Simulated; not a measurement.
# Lu2Se3: one candidate of a structure search

The task: take a trial cell of Lu2Se3 to zero force and stress.

Computed with an electronic-structure code (DFT PBE, scalar-relativistic, plane waves, PAW, unless a step's input says otherwise).

## Step 1: The system as given

The structure is cubic, space group Pm-3m (No. 221). Conventional cell: a = 5.096 Å, b = 5.096 Å, c = 5.096 Å, α = 90.00°, β = 90.00°, γ = 90.00°. Lu (site symmetry m-3m) is surrounded by 12 Se at 3.60 Å. Lu (site symmetry m-3m) has 6 Se at 2.55 Å as nearest neighbours. Around Se (site symmetry 4/mmm) lie 6 Lu at 2.55 to 3.60 Å.

As a file:

```xyz
5
Lattice="5.0957 0.0000 0.0000 0.0000 5.0957 0.0000 0.0000 0.0000 5.0957" Properties=species:S:1:pos:R:3 pbc="T T T"
Lu    2.5479    2.5479    2.5479
Lu    0.0000    0.0000    0.0000
Se    2.5479    0.0000    0.0000
Se    0.0000    2.5479    0.0000
Se    0.0000    0.0000    2.5479
```

The cell is invented: species swapped into a database cell of Tl2F3 (Pm-3m, No. 221), with Lu on the Tl sites and Se on the F sites. Its size is a rough estimate.

## Step 2: Probe: one point on a coarse mesh

Contents of input.yaml:

```yaml
crystal:
  lattice:
    - [5.09573744, 0.0, 0.0]
    - [0.0, 5.09573744, 0.0]
    - [0.0, 0.0, 5.09573744]
  atoms:
    - { symbol: Lu, position: [0.5, 0.5, 0.5] }
    - { symbol: Lu, position: [0.0, 0.0, 0.0] }
    - { symbol: Se, position: [0.5, 0.0, 0.0] }
    - { symbol: Se, position: [0.0, 0.5, 0.0] }
    - { symbol: Se, position: [0.0, 0.0, 0.5] }
basis:
  ecutwfc: 420
kpoints:
  mp_grid: { grid: [4, 4, 4] }
hamiltonian:
  xc: pbe
scf:
  occupations: { method: gaussian, width: 0.1 }
  lower_state_search: "off"
output:
  forces: true
  stress: true
  eigenvalues: true
```

Command:

```console
dft run input.yaml --threads 1 --pin off --max-ram 2560MiB --backend cpu --events-out ev --progress --plain --runs-dir out
```

The log of the run, cut to the lines that bear on the results:

```text
Warning: RAYON_NUM_THREADS=1 ignored (pool sized by the plan → 1); use --threads N
[...]
Pseudopotentials: kind: paw
Pseudopotential: Lu, paw, valence charge 25, recommended cutoff 420 eV (normal), Lu.paw
Pseudopotential: Se, paw, valence charge 16, recommended cutoff 420 eV (normal), Se.paw
Functional definition: PBE
[...]
Crystal: 5 atoms, lattice volume = 132.319 Å³
Basis set: ecut = 420 eV, 2553 PW (Γ), exchange–correlation on 72×72×72 points (8 copies of the dense FFT grid, shifted against one another)
Bands: 59, of which v1, the nominal top of the filled ones, is band 49 counted from 1 (48 counted from 0)
Symmetry: 48 space group operations
Space group: Pm-3m (ITA 221), of the structure as read, at distance tolerance 5.1e-5 Å
k-points: 10 of 64
[...]
SCF iter   1: F=—  HF=-45876.312816 eV  |F-HF|=—  |Δ(HF+E_count)|=         —  Δρ=3.15e-3  dr2=4.32e-2  ethr=1.77e-3  ⟨swp⟩=6.9  Hψ=2362  notcnv=0
[...]
SCF iter  10: F=-45876.299654 eV  HF=-45876.299654 eV  |F-HF|=3.29e-9  |Δ(HF+E_count)|=   1.11e-7  Δρ=1.75e-6  dr2=4.36e-9  ethr=8.75e-11  ⟨swp⟩=6.2  Hψ=2650  notcnv=0
[...]
SCF converged after 10 iterations
Free energy (F): -45876.299654 eV
[...]
E sigma→0 (E₀):  -45876.296861 eV
Entropy (-TS):   -0.005585 eV (-1.117 meV/atom)
Fermi energy:    10.743673 eV
[...]
--- Forces (eV/Å), atoms counted from 1 ---
  atom   1  Lu     0.00000000    -0.00000000    -0.00000000
  atom   2  Lu    -0.00000000     0.00000000    -0.00000000
  atom   3  Se    -0.00000000    -0.00000000     0.00000000
  atom   4  Se     0.00000000     0.00000000    -0.00000000
  atom   5  Se     0.00000000    -0.00000000     0.00000000
[...]
--- Stress (GPa, compression-positive) ---
        5.928761       0.000000       0.000000
        0.000000       5.928761       0.000000
        0.000000       0.000000       5.928761
  P = ⅓ Tr σ = 5.9288 GPa (59.288 kbar)
--- Band table (eV; the first three rows and the last of 10) ---
[...]
```

Wall time 5.3 s (1 thread of Intel Xeon Platinum 8375C at 2.90GHz (Ice Lake), shared host); peak memory 0.47 GiB.

The probe gives pressure 5.9 GPa, largest force 0.00 eV/Å, gap on this mesh none (metal). A cheap, loose relaxation comes first.

## Step 3: A loose first relaxation

input.yaml, as its differences from that of step 2:

```diff
@@ -24 +24,6 @@
   eigenvalues: true
+relax:
+  adjacent_minimum: "off"
+  f_tol: 0.04
+  max_steps: 70
+  cell: { stress_tol: 0.4 }
```

Command:

```console
dft run input.yaml --threads 1 --pin off --max-ram 2560MiB --backend cpu --events-out ev --progress --plain --runs-dir out
```

The log of the run:

```text
Warning: RAYON_NUM_THREADS=1 ignored (pool sized by the plan → 1); use --threads N
Engine: dft, x86_64-unknown-linux-gnu
[... 4 set-up lines as earlier in the session ...]
  parameter kappa = 0.804
  parameter beta = 0.06672455060314922
  exchange = pbe_x(kappa = kappa, mu = beta*pi^2/3)
  correlation = pbe_c(beta = beta)
Crystal: 5 atoms, lattice volume = 132.319 Å³
Basis set: ecut = 420 eV, 2553 PW (Γ), exchange–correlation on 72×72×72 points (8 copies of the dense FFT grid, shifted against one another)
Bands: 59, of which v1, the nominal top of the filled ones, is band 49 counted from 1 (48 counted from 0)
[... 2 set-up lines as earlier in the session ...]
k-points: 10 of 64
Non-local potential: Lu, projectors of the file, l = 0: 3, l = 1: 2, l = 2: 2, l = 3: 3
Non-local potential: Se, projectors of the file, l = 0: 2, l = 1: 2, l = 2: 3, l = 3: 1
PAW form: soft (Blöchl's): semilocal exchange-correlation on the pseudo side does not see the compensation charge
PAW one-centre angular grid: Lu, 590 points (default); XC on 64 Gauss nodes
PAW one-centre angular grid: Se, 590 points (default); XC on 64 Gauss nodes
Initial density: superposition of atomic densities (neutral atoms: chi_scale 0, normalization atom), corrected by the library's trained network
Initial wavefunctions: pseudopotential atomic-orbital guess
Functional: x = pbe(κ = 0.804, μ = 0.2195149727645171), c = pbe(β = 0.06672455060314922)
SCF iter   1: F=—  HF=-45876.312817 eV  |F-HF|=—  |Δ(HF+E_count)|=         —  Δρ=3.14e-3  dr2=4.32e-2  ethr=1.77e-3  ⟨swp⟩=6.9  Hψ=2362  notcnv=0
preconditioner: auto → Resta (q_TF=auto, 2.595 Å⁻¹)  ε∞=9.1  [insulator: Δε(μ)=0.171 eV  Ē_g=8.176 eV  σ=0.100 eV  W_gap=0.61  n_scr=32 (ndim 8)  ℏωp=23.3 eV  f_vac=0.026  D(μ)=0.72/eV (n_scr^D=0)  ε∞_Penn≈9.1]
SCF iter   2: F=—  HF=-45876.301833 eV  |F-HF|=—  |Δ(HF+E_count)|=   1.10e-2  Δρ=1.29e-3  dr2=8.88e-3  ethr=4.41e-5  ⟨swp⟩=2.3  Hψ=1185  notcnv=0
SCF iter   3: F=—  HF=-45876.301012 eV  |F-HF|=—  |Δ(HF+E_count)|=   8.21e-4  Δρ=9.02e-4  dr2=1.75e-3  ethr=9.06e-6  ⟨swp⟩=2.3  Hψ=885  notcnv=0
SCF iter   4: F=—  HF=-45876.299782 eV  |F-HF|=—  |Δ(HF+E_count)|=   1.23e-3  Δρ=4.27e-4  dr2=3.61e-4  ethr=1.79e-6  ⟨swp⟩=3.0  Hψ=1292  notcnv=0
SCF iter   5: F=—  HF=-45876.299759 eV  |F-HF|=—  |Δ(HF+E_count)|=   2.33e-5  Δρ=1.32e-4  dr2=6.10e-5  ethr=3.68e-7  ⟨swp⟩=2.0  Hψ=1160  notcnv=0  defer=6
SCF iter   6: F=—  HF=-45876.299651 eV  |F-HF|=—  |Δ(HF+E_count)|=   1.08e-4  Δρ=4.93e-5  dr2=3.90e-6  ethr=6.23e-8  ⟨swp⟩=2.0  Hψ=1007  notcnv=0  defer=6
SCF iter   7: F=—  HF=-45876.299654 eV  |F-HF|=—  |Δ(HF+E_count)|=   3.04e-6  Δρ=1.92e-5  dr2=9.83e-7  ethr=3.98e-9  ⟨swp⟩=2.2  Hψ=1062  notcnv=0  defer=6
SCF iter   8: F=—  HF=-45876.299654 eV  |F-HF|=—  |Δ(HF+E_count)|=   2.61e-7  Δρ=1.24e-5  dr2=1.93e-7  ethr=1.00e-9  ⟨swp⟩=2.8  Hψ=1156  notcnv=0  defer=6
SCF iter   9: F=—  HF=-45876.299654 eV  |F-HF|=—  |Δ(HF+E_count)|=   1.01e-7  Δρ=4.84e-6  dr2=5.58e-8  ethr=1.02e-10  ⟨swp⟩=12.9  Hψ=3904  notcnv=0
SCF iter  10: F=-45876.299654 eV  HF=-45876.299654 eV  |F-HF|=1.77e-9  |Δ(HF+E_count)|=   1.00e-8  Δρ=1.98e-6  dr2=7.15e-9  ethr=5.70e-11  ⟨swp⟩=5.6  Hψ=2503  notcnv=0
SCF 1 converged in 10 iterations: F = -45876.299654 eV  dr2 = 7.15e-9
relax step   1: F+E_penalty+E_count = -45876.29965404 eV  Δ(F+E_penalty+E_count) = +0.000e0 eV  max|allowed force component| = 6.896e-28 eV/Å  Δτ_max = 0.0000 Å  P = +5.929 GPa  Ω = 132.319 Å³  (10 SCF iters, dr2 threshold 1.00e-7 eV, accepted)
Crystal: 5 atoms, lattice volume = 148.928 Å³
Basis set: ecut = 420 eV, 2945 PW (Γ), exchange–correlation on 72×72×72 points (8 copies of the dense FFT grid, shifted against one another)
Initial density: handed on by an earlier stage of this run
Initial wavefunctions: those handed on with the density
iter 1 solved again at ethr=3.34e-4 eV; its pass at ethr=3.10e-3 eV (dr2=3.28e-1 eV) is discarded
SCF iter   1: F=—  HF=-45876.601684 eV  |F-HF|=—  |Δ(HF+E_count)|=         —  Δρ=9.49e-3  dr2=3.29e-1  ethr=3.34e-4  ⟨swp⟩=2.0  Hψ=4108  notcnv=0
preconditioner: auto → Resta (q_TF=auto, 2.544 Å⁻¹)  ε∞=9.0  [insulator: Δε(μ)=0.130 eV  Ē_g=7.778 eV  σ=0.100 eV  W_gap=0.53  n_scr=32 (ndim 8)  ℏωp=21.9 eV  f_vac=0.057  D(μ)=1.00/eV (n_scr^D=0)  ε∞_Penn≈9.0]
SCF iter   2: F=—  HF=-45876.519181 eV  |F-HF|=—  |Δ(HF+E_count)|=   8.25e-2  Δρ=4.99e-3  dr2=1.05e-1  ethr=3.34e-4  ⟨swp⟩=3.7  Hψ=954  notcnv=0
preconditioner: auto → LDOS  [insulator: Δε(μ)=0.144 eV  Ē_g=7.862 eV  σ=0.100 eV  W_gap=0.67  n_scr=32 (ndim 8)  ℏωp=21.9 eV  f_vac=0.054  D(μ)=1.54/eV (n_scr^D=6)  ε∞_Penn≈8.8  β→1.0]
SCF iter   3: F=—  HF=-45876.500016 eV  |F-HF|=—  |Δ(HF+E_count)|=   1.92e-2  Δρ=2.12e-3  dr2=2.29e-2  ethr=1.07e-4  ⟨swp⟩=3.6  Hψ=1417  notcnv=0  defer=31
SCF iter   4: F=—  HF=-45876.482867 eV  |F-HF|=—  |Δ(HF+E_count)|=   1.71e-2  Δρ=2.04e-3  dr2=4.86e-3  ethr=2.34e-5  ⟨swp⟩=3.5  Hψ=1460  notcnv=0  defer=31
SCF iter   5: F=—  HF=-45876.480950 eV  |F-HF|=—  |Δ(HF+E_count)|=   1.92e-3  Δρ=2.93e-4  dr2=1.87e-4  ethr=4.96e-6  ⟨swp⟩=3.0  Hψ=1491  notcnv=0  defer=30
SCF iter   6: F=—  HF=-45876.480896 eV  |F-HF|=—  |Δ(HF+E_count)|=   5.34e-5  Δρ=1.50e-4  dr2=3.89e-5  ethr=1.91e-7  ⟨swp⟩=3.1  Hψ=1509  notcnv=0  defer=30
SCF iter   7: F=—  HF=-45876.480675 eV  |F-HF|=—  |Δ(HF+E_count)|=   2.21e-4  Δρ=8.53e-5  dr2=9.64e-6  ethr=3.97e-8  ⟨swp⟩=3.2  Hψ=1369  notcnv=0  defer=30
SCF iter   8: F=—  HF=-45876.480669 eV  |F-HF|=—  |Δ(HF+E_count)|=   6.11e-6  Δρ=2.83e-5  dr2=9.21e-7  ethr=9.84e-9  ⟨swp⟩=3.0  Hψ=1323  notcnv=0  defer=30
SCF iter   9: F=-45876.480670 eV  HF=-45876.480670 eV  |F-HF|=1.31e-8  |Δ(HF+E_count)|=   7.18e-7  Δρ=6.42e-6  dr2=5.13e-8  ethr=5.10e-10  ⟨swp⟩=15.3  Hψ=4190  notcnv=0
SCF 2 converged in 9 iterations: F = -45876.480670 eV  dr2 = 5.13e-8
relax step   2: F+E_penalty+E_count = -45876.48066974 eV  Δ(F+E_penalty+E_count) = -1.810e-1 eV  max|allowed force component| = 1.002e-29 eV/Å  Δτ_max = 0.0000 Å  P = -1.619 GPa  Ω = 148.928 Å³  energy of the carried Pulay correction = -3.393e-3 eV  (9 SCF iters, dr2 threshold 5.00e-7 eV, accepted)
Crystal: 5 atoms, lattice volume = 145.024 Å³
Basis set: ecut = 420 eV, 2897 PW (Γ), exchange–correlation on 72×72×72 points (8 copies of the dense FFT grid, shifted against one another)
iter 1 solved again at ethr=1.60e-5 eV; its pass at ethr=3.10e-3 eV (dr2=1.57e-2 eV) is discarded
SCF iter   1: F=—  HF=-45876.510136 eV  |F-HF|=—  |Δ(HF+E_count)|=         —  Δρ=2.11e-3  dr2=1.56e-2  ethr=1.60e-5  ⟨swp⟩=2.8  Hψ=3434  notcnv=0
preconditioner: auto → LDOS  [insulator: Δε(μ)=0.155 eV  Ē_g=8.030 eV  σ=0.100 eV  W_gap=0.72  n_scr=32 (ndim 8)  ℏωp=22.2 eV  f_vac=0.033  D(μ)=1.51/eV (n_scr^D=6)  ε∞_Penn≈8.7  β→1.0]
SCF iter   2: F=—  HF=-45876.511853 eV  |F-HF|=—  |Δ(HF+E_count)|=   1.72e-3  Δρ=2.64e-3  dr2=2.00e-2  ethr=1.59e-5  ⟨swp⟩=4.0  Hψ=1540  notcnv=0
SCF iter   3: F=—  HF=-45876.504816 eV  |F-HF|=—  |Δ(HF+E_count)|=   7.04e-3  Δρ=4.43e-4  dr2=3.33e-4  ethr=1.59e-5  ⟨swp⟩=3.0  Hψ=1461  notcnv=0  defer=6
SCF iter   4: F=—  HF=-45876.504565 eV  |F-HF|=—  |Δ(HF+E_count)|=   2.51e-4  Δρ=1.88e-4  dr2=3.87e-5  ethr=3.40e-7  ⟨swp⟩=3.3  Hψ=1490  notcnv=0  defer=6
SCF iter   5: F=—  HF=-45876.504374 eV  |F-HF|=—  |Δ(HF+E_count)|=   1.91e-4  Δρ=6.73e-5  dr2=6.86e-6  ethr=3.94e-8  ⟨swp⟩=3.0  Hψ=1356  notcnv=0  defer=6
SCF iter   6: F=—  HF=-45876.504374 eV  |F-HF|=—  |Δ(HF+E_count)|=   1.96e-7  Δρ=2.23e-5  dr2=7.05e-7  ethr=7.00e-9  ⟨swp⟩=3.8  Hψ=1476  notcnv=0  defer=6
SCF iter   7: F=-45876.504374 eV  HF=-45876.504373 eV  |F-HF|=6.30e-8  |Δ(HF+E_count)|=   3.72e-7  Δρ=7.33e-6  dr2=6.00e-8  ethr=5.10e-10  ⟨swp⟩=14.1  Hψ=3967  notcnv=0
SCF 3 converged in 7 iterations: F = -45876.504374 eV  dr2 = 6.00e-8
relax step   3: F+E_penalty+E_count = -45876.50437351 eV  Δ(F+E_penalty+E_count) = -2.370e-2 eV  max|allowed force component| = 1.680e-29 eV/Å  Δτ_max = 0.0000 Å  P = -0.230 GPa  Ω = 145.024 Å³  energy of the carried Pulay correction = -2.631e-3 eV  (7 SCF iters, dr2 threshold 5.00e-7 eV, accepted)
Initial wavefunctions: pseudopotential atomic-orbital guess (no wavefunctions were taken with the density)
iter 1 solved again at ethr=1.04e-7 eV; its pass at ethr=3.10e-3 eV (dr2=1.02e-4 eV) is discarded
SCF iter   1: F=—  HF=-45876.491044 eV  |F-HF|=—  |Δ(HF+E_count)|=         —  Δρ=9.76e-4  dr2=4.62e-5  ethr=1.04e-7  ⟨swp⟩=4.4  Hψ=4543  notcnv=0
preconditioner: auto → LDOS  [insulator: Δε(μ)=0.154 eV  Ē_g=7.992 eV  σ=0.100 eV  W_gap=0.70  n_scr=32 (ndim 8)  ℏωp=22.2 eV  f_vac=0.038  D(μ)=1.37/eV (n_scr^D=6)  ε∞_Penn≈8.7  β→1.0]
SCF iter   2: F=—  HF=-45876.507416 eV  |F-HF|=—  |Δ(HF+E_count)|=   1.64e-2  Δρ=1.28e-4  dr2=4.16e-5  ethr=4.71e-8  ⟨swp⟩=2.9  Hψ=1226  notcnv=0
SCF iter   3: F=—  HF=-45876.507399 eV  |F-HF|=—  |Δ(HF+E_count)|=   1.75e-5  Δρ=9.55e-5  dr2=1.12e-5  ethr=4.25e-8  ⟨swp⟩=3.0  Hψ=1261  notcnv=0
SCF iter   4: F=—  HF=-45876.507392 eV  |F-HF|=—  |Δ(HF+E_count)|=   6.45e-6  Δρ=1.37e-5  dr2=5.85e-7  ethr=1.14e-8  ⟨swp⟩=3.0  Hψ=1389  notcnv=0
SCF iter   5: F=—  HF=-45876.507392 eV  |F-HF|=—  |Δ(HF+E_count)|=   5.25e-7  Δρ=1.06e-5  dr2=1.70e-7  ethr=5.97e-10  ⟨swp⟩=3.0  Hψ=1262  notcnv=0
SCF iter   6: F=—  HF=-45876.507391 eV  |F-HF|=—  |Δ(HF+E_count)|=   8.42e-8  Δρ=4.00e-6  dr2=6.87e-8  ethr=1.73e-10  ⟨swp⟩=2.9  Hψ=1271  notcnv=0
SCF iter   7: F=—  HF=-45876.507391 eV  |F-HF|=—  |Δ(HF+E_count)|=   5.68e-9  Δρ=1.68e-6  dr2=9.80e-9  ethr=7.01e-11  ⟨swp⟩=2.1  Hψ=677  notcnv=0
SCF iter   8: F=-45876.507391 eV  HF=-45876.507391 eV  |F-HF|=1.09e-10  |Δ(HF+E_count)|=  6.55e-11  Δρ=2.70e-7  dr2=2.91e-10  ethr=3.27e-12  ⟨swp⟩=6.6  Hψ=3024  notcnv=0
SCF 4 converged in 8 iterations: F = -45876.507391 eV  dr2 = 2.91e-10
relax step   4: F+E_penalty+E_count = -45876.50739144 eV  Δ(F+E_penalty+E_count) = -3.018e-3 eV  max|allowed force component| = 3.044e-29 eV/Å  Δτ_max = 0.0000 Å  P = -0.222 GPa  Ω = 145.024 Å³  stress off target by 2.22e-1 GPa  SCF on the basis re-selected at this cell (its energy is not comparable with the rows above)  (8 SCF iters)
basis re-selected at this cell: Δ(F+E_penalty+E_count) = -3.018e-3 eV, ΔP = +0.008 GPa vs the last step (what re-selecting the basis moved, of the pressure what is left beyond the Pulay correction that the steps carried, after the strain that the cell walked since its last selection, with what the two solves' SCF thresholds leave and, on support functions, any second-order correction that the steps lacked; it is no measure of the basis error at this ecutwfc). This SCF's stress stands 2.22e-1 GPa from its target on what of the cell is left free (relax.cell.stress_tol is 4.00e-1 GPa) and its largest allowed force component is 3.04e-29 eV/Å (relax.f_tol is 4.00e-2 eV/Å): within both
SCF converged after 8 iterations
Free energy (F): -45876.507391 eV
Harris-Foulkes:  -45876.507391 eV  (|F-HF|=1.09e-10)
Internal energy: -45876.500464 eV  (E = F + TS)
E sigma→0 (E₀):  -45876.503928 eV
Entropy (-TS):   -0.006927 eV (-1.385 meV/atom)
Fermi energy:    9.373282 eV
--- Per-component energies (eV) ---
  E_band       = -1330.036442
  E_kinetic    = 1187.217649
  E_local      = -22604.408414  (includes V_loc(G=0)·N_el)
  E_nonlocal   = -636.929917
  E_hartree    = 10082.105455
  E_xc         = -748.155424
  E_vxc        = -809.883070  (∫ρ·V_xc dr)
  E_paw        = -20478.729590  (= ΣΔE_a)
  E_vpaw       = 1369.757109  (= ΣTr[D̂ρ^β])
  E_aug_tail   = -0.001725  (compensation charges beyond the density's cutoff)
  E_ewald      = -12677.598499
  E_smearing   = -0.006927  (= −TS)
  E_closure    = -0.000000  (closes the sum)
  Σ components = -45876.507391   (vs F -45876.507391, Δ=0.00e0)
--- Forces (eV/Å), atoms counted from 1 ---
  atom   1  Lu    -0.00000000     0.00000000     0.00000000
  atom   2  Lu     0.00000000    -0.00000000    -0.00000000
  atom   3  Se    -0.00000000    -0.00000000     0.00000000
  atom   4  Se     0.00000000    -0.00000000     0.00000000
  atom   5  Se     0.00000000     0.00000000     0.00000000
  max |Σ_I F_I| component: 3.71e-29 eV/Å
--- Stress (GPa, compression-positive) ---
       -0.221935       0.000000       0.000000
        0.000000      -0.221935      -0.000000
        0.000000      -0.000000      -0.221935
  P = ⅓ Tr σ = -0.2219 GPa (-2.219 kbar)
--- Band table (eV; the first three rows and the last of 10) ---
  k-point 0: bands = ["-49.7206", "-45.9257", "-37.4847", "-37.4847", "-37.4847", "-37.4846", "-37.4846", "-37.4840", "-37.4305", "-37.4305", "-37.4305", "-37.4292", "-37.4292", "-37.4292", "-37.4231", "-37.4231", "-37.4218", "-20.2351", "-20.2351", "-20.2351", "-16.7482", "-16.7482", "-16.7482", "-3.6515", "-2.5680", "-2.5680", "1.6213", "1.6213", "1.6213", "1.6219", "1.6219", "1.6219", "1.6250", "5.2433", "5.2433", "5.2433", "5.2991", "5.2991", "5.2991", "5.3325", "6.1492", "6.1492", "6.1492", "8.2410", "8.2410", "8.2410", "8.5222", "9.1507", "9.1507", "9.1507", "10.0905", "10.0905", "10.1536", "10.1536", "10.1536", "12.1264", "12.1264", "12.1264", "14.2443"]
  k-point 1: bands = ["-49.7206", "-45.9256", "-37.4847", "-37.4847", "-37.4847", "-37.4846", "-37.4845", "-37.4840", "-37.4305", "-37.4303", "-37.4303", "-37.4294", "-37.4294", "-37.4292", "-37.4234", "-37.4231", "-37.4221", "-20.2356", "-20.2350", "-20.2350", "-16.7547", "-16.7478", "-16.7478", "-3.4836", "-2.5643", "-2.5574", "1.6216", "1.6216", "1.6216", "1.6223", "1.6223", "1.6229", "1.6249", "5.2441", "5.2441", "5.2490", "5.2942", "5.3041", "5.3041", "5.3320", "5.7442", "6.2671", "6.2671", "7.3900", "7.6139", "7.6139", "7.6948", "8.9182", "8.9182", "9.9196", "10.3176", "10.3940", "10.8970", "11.0098", "11.0098", "11.8573", "12.9035", "12.9035", "14.2055"]
  k-point 2: bands = ["-49.7206", "-45.9254", "-37.4847", "-37.4847", "-37.4847", "-37.4846", "-37.4844", "-37.4842", "-37.4305", "-37.4299", "-37.4299", "-37.4298", "-37.4298", "-37.4292", "-37.4237", "-37.4231", "-37.4223", "-20.2362", "-20.2349", "-20.2349", "-16.7612", "-16.7475", "-16.7475", "-3.2928", "-2.5753", "-2.5468", "1.6215", "1.6216", "1.6216", "1.6230", "1.6230", "1.6246", "1.6248", "5.2276", "5.2447", "5.2447", "5.2886", "5.3084", "5.3084", "5.3315", "5.7350", "6.1520", "6.5303", "6.5303", "6.9950", "6.9950", "7.3379", "8.7916", "8.7916", "10.5579", "10.7428", "11.5163", "11.5331", "11.6267", "11.7621", "11.7621", "12.2083", "13.8386", "13.8386"]
  k-point 9: bands = ["-49.7205", "-45.9249", "-37.4849", "-37.4846", "-37.4846", "-37.4844", "-37.4844", "-37.4844", "-37.4300", "-37.4300", "-37.4300", "-37.4297", "-37.4297", "-37.4297", "-37.4237", "-37.4237", "-37.4237", "-20.2360", "-20.2360", "-20.2360", "-16.7597", "-16.7597", "-16.7597", "-2.5072", "-2.5072", "-2.5072", "1.6220", "1.6220", "1.6220", "1.6226", "1.6226", "1.6226", "1.6232", "4.2447", "5.3282", "5.3292", "5.3292", "5.3292", "5.3408", "5.3408", "5.3408", "5.4338", "5.4338", "5.4338", "6.5609", "6.5609", "8.6402", "9.4285", "9.4285", "9.4285", "10.6208", "10.6208", "10.6208", "11.0194", "11.0194", "14.2763", "14.2763", "14.2763", "16.2916"]
--- Relaxed structure (3 steps of the walk, 3 accepted, 1 SCFs on fresh bases) ---
  F+E_penalty+E_count = -45876.50739144 eV   max|allowed force component| = 3.044e-29 eV/Å   (the final SCF, on the basis selected at the relaxed cell)
  cell:  # Å, volume = 145.0236 Å³
    - [5.253872470232491, -3.209883240645399e-35, -2.567906592516314e-34]
    - [-2.8888949165808538e-34, 5.253872470232491, 0.0]
    - [-7.703719777548943e-34, 0.0, 5.253872470232491]
  atoms:
    - { symbol: Lu, position: [0.5, 0.5, 0.5] }
    - { symbol: Lu, position: [3.053829624049366e-33, -1.3001452854864001e-33, 1.662976527946642e-34] }
    - { symbol: Se, position: [0.5, 9.675499798967597e-34, -8.566848780339033e-35] }
    - { symbol: Se, position: [-1.3807744504778529e-33, 0.5, 1.511796843586229e-35] }
    - { symbol: Se, position: [-1.93509995979371e-33, 1.6125832998277123e-34, 0.5] }
```

Wall time 25 s (1 thread of Intel Xeon Platinum 8375C at 2.90GHz (Ice Lake), shared host); peak memory 0.5 GiB.

Relaxation path:

| step | energy from step 1 (eV/cell) | largest force component (eV/Å) | pressure (GPa) | volume (Å³) |
| --- | --- | --- | --- | --- |
| 1 | 0.0000 | 0.0000 | 5.93 | 132.32 |
| 2 | -0.1810 | 0.0000 | -1.62 | 148.93 |
| 3 | -0.2047 | 0.0000 | -0.23 | 145.02 |
| 4 | -0.2077 | 0.0000 | -0.22 | 145.02 |

Step 1 is the start. Step 4 repeats the geometry before it on a plane-wave basis chosen anew for that cell, so its energy need not be comparable with the rows above.

|  | before | after | change |
| --- | --- | --- | --- |
| a (Å) | 5.096 | 5.254 | +3.1 % |
| b (Å) | 5.096 | 5.254 | +3.1 % |
| c (Å) | 5.096 | 5.254 | +3.1 % |
| volume (Å³/atom) | 26.46 | 29.00 | +9.6 % |
| shortest distance (Å) | 2.548 | 2.627 | +3.1 % |
| space group (0.01 Å) | Pm-3m | Pm-3m | same |

The run keeps the 48 symmetry operations of the start, so it could not have lowered the symmetry.

(Continued in part 2 of 2.)
